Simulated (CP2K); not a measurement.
**CuF (fluorocopper) at PM6**

Aim: the energy change on altering one bond length of CuF (fluorocopper) at PM6, from 2 runs. 

The results are computed with CP2K 2026.2.

17 further runs of the same task are left out: 16 that didn't finish, 1 set aside as unsound or not needed.

**Measured values to compare with.**

NIST CCCBDB quotes, for the gas: dipole moment 5.77 D.

The results are compared with them further down.

## (1) The structure to begin with

CuF: 2 atoms, total charge 0, spin state singlet. SMILES: `[F][Cu]`. Geometry: relaxed at PBE0-D4/def2-TZVP.

Bond lengths: F1–Cu2 1.765 Å.

## (2) A single-point energy at PM6

File gas.inp:

```
&GLOBAL
  PROJECT_NAME gas
  RUN_TYPE ENERGY
  PRINT_LEVEL MEDIUM
&END

&FORCE_EVAL
  METHOD Quickstep
  &DFT
    &QS
      METHOD PM6
      EPS_DEFAULT 1.0E-10
      &SE
        &COULOMB
          CUTOFF [angstrom] 50
          RC_RANGE [angstrom] 0
        &END
        &EXCHANGE
          CUTOFF [angstrom] 50
          RC_RANGE [angstrom] 0
        &END
      &END
    &END
    &POISSON
      PERIODIC NONE
      POISSON_SOLVER ANALYTIC
    &END
    &SCF
      SCF_GUESS ATOMIC
      EPS_SCF 1.0E-06
      MAX_SCF 150
      &DIAGONALIZATION
        ALGORITHM STANDARD
      &END
      &MIXING
        METHOD DIRECT_P_MIXING
        ALPHA 0.4
      &END
    &END
    &PRINT
      &MOMENTS
        PERIODIC F
        REFERENCE COM
        MAX_MOMENT 1
      &END
      &MO ON
        ENERGIES T
        OCCUPATION_NUMBERS T
        NDIGITS 6
        &EACH
          QS_SCF 0
        &END
        ADD_LAST NUMERIC
      &END
      &HIRSHFELD OFF
      &END
    &END
  &END
  &SUBSYS
    &CELL
      ABC 11.5 10.5 10.8
      PERIODIC NONE
    &END
    &COORD
      F      6.501010     4.981060     5.777080
      Cu     4.998990     5.518940     5.022920
    &END
  &END
&END
```

Run with:

```sh
OMP_NUM_THREADS=1 cp2k.psmp -i gas.inp > gas.out 2>&1
```

Log:

```text
CP2K| version string:                                       CP2K version 2026.2
[...]
 GLOBAL| Method name                                                        CP2K
[...]
 GLOBAL| Run type                                                         ENERGY
[...]
                             - Atoms:                                          2
[...]
                             - Spherical basis functions:                     13
[...]
 Number of electrons:                                                         18
[...]
     1 P_Mix/Diag. 0.40E+00    0.0     1.81810884       -40.5752034588 -4.06E+01
[...]
    14 DIIS/Diag.  0.18E-06    0.0     0.00000024       -41.4759959706 -9.41E-10
  *** SCF run converged in    14 steps ***
  Core-core repulsion energy [eV]:                            509.75073549109675
  Core Hamiltonian energy [eV]:                             -1980.21513423251918
  Two-electron integral energy [eV]:                          683.69030310711969
  Electronic energy [eV]:                                   -1638.36998267895933
  Total energy [eV]:                                        -1128.61924718786258
  Atomic reference energy [eV]:                              1129.07148971605261
  Heat of formation [kcal/mol]:                                10.42896127923386
[...]
 SE_DIPOLE| Moment [Debye]          3.74005452      -1.33933005       1.87787081
 SE_DIPOLE| Derivative [a.u.]       0.00000000       0.00000000       0.00000000
 ENERGY| Total FORCE_EVAL ( QS ) energy [hartree]            -41.475995970558976
[...]
```

Run time: 0.28 s. Hardware: 1 thread of Arm Neoverse V1, shared host.

## (3) The distorted shape

File run.inp:

```
&FORCE_EVAL
  METHOD Quickstep
  &DFT
    CHARGE 0
    MULTIPLICITY 1
    &QS
      METHOD PM6
      EPS_DEFAULT 1.0E-10
      &SE
        &COULOMB
          CUTOFF [angstrom] 50
          RC_RANGE [angstrom] 0
        &END
        &EXCHANGE
          CUTOFF [angstrom] 50
          RC_RANGE [angstrom] 0
        &END
      &END
    &END
    &POISSON
      PERIODIC NONE
      POISSON_SOLVER ANALYTIC
    &END
    &SCF
      SCF_GUESS ATOMIC
      EPS_SCF 1.0E-06
      MAX_SCF 150
      &DIAGONALIZATION
        ALGORITHM STANDARD
      &END
      &MIXING
        METHOD DIRECT_P_MIXING
        ALPHA 0.4
      &END
    &END
    &PRINT
      &MOMENTS
        PERIODIC F
        REFERENCE COM
        MAX_MOMENT 1
      &END
      &MO ON
        ENERGIES T
        OCCUPATION_NUMBERS T
        NDIGITS 6
        &EACH
          QS_SCF 0
        &END
        ADD_LAST NUMERIC
      &END
      &HIRSHFELD OFF
      &END
    &END
  &END
  &SUBSYS
    &CELL
      ABC [angstrom] 12.3 10.8 11.1
      PERIODIC NONE
    &END
    &COORD
      F      7.276499     4.996596     6.115612
      Cu     5.023501     5.803404     4.984388
    &END
  &END
&END

&GLOBAL
  PROJECT run
  RUN_TYPE ENERGY
  PRINT_LEVEL MEDIUM
&END
```

Run with:

```sh
OMP_NUM_THREADS=1 cp2k.psmp -i run.inp > run.out 2>&1
```

Log:

```text
CP2K| version string:                                       CP2K version 2026.2
[...]
 GLOBAL| Method name                                                        CP2K
[...]
 GLOBAL| Run type                                                         ENERGY
[...]
                             - Atoms:                                          2
[...]
                             - Spherical basis functions:                     13
[...]
 Number of electrons:                                                         18
[...]
     1 P_Mix/Diag. 0.40E+00    0.0     1.98115290       -40.6057920281 -4.06E+01
[...]
    17 DIIS/Diag.  0.12E-06    0.0     0.00000027       -41.3622332081 -1.22E-12
  *** SCF run converged in    17 steps ***
  Core-core repulsion energy [eV]:                            377.56079731495157
  Core Hamiltonian energy [eV]:                             -1978.15936947047726
  Two-electron integral energy [eV]:                          950.14993433080622
  Electronic energy [eV]:                                   -1503.08440230507426
  Total energy [eV]:                                        -1125.52360499012252
  Atomic reference energy [eV]:                              1129.07148971605261
  Heat of formation [kcal/mol]:                                81.81617190665555
[...]
 SE_DIPOLE| Moment [Debye]          7.19517583      -2.57662254       3.61267768
 SE_DIPOLE| Derivative [a.u.]       0.00000000       0.00000000       0.00000000
 ENERGY| Total FORCE_EVAL ( QS ) energy [hartree]            -41.362233208104172
[...]
```

Run time: 0.28 s. Hardware: 1 thread of Arm Neoverse V1, shared host.

## (4) Summary of results

Level: PM6.

| quantity | value |
| --- | --- |
| first shape: total energy | -41.47600 Eh |
| first shape: dipole moment | 4.39 D |
| first shape: HOMO energy | -9.60 eV |
| first shape: heat of formation | 10.4 kcal/mol |
| distorted shape: total energy | -41.36223 Eh |
| distorted shape: dipole moment | 8.45 D |
| distorted shape: HOMO energy | -9.36 eV |
| distorted shape: heat of formation | 81.8 kcal/mol |
| energy change with the F1–Cu2 bond stretched from 1.765 to 2.647 Å | 3.096 eV |

**Reading.** With the F1–Cu2 bond stretched from 1.765 to 2.647 Å the energy rises by 3.10 eV (299 kJ/mol). The first shape isn't relaxed at this level, so the change isn't measured from a minimum. A restricted reference can't describe the breaking bond well at this length. Experiment gives 5.77 D for the dipole moment (NIST CCCBDB), so the computed value is 1.38 D (24 %) too low.
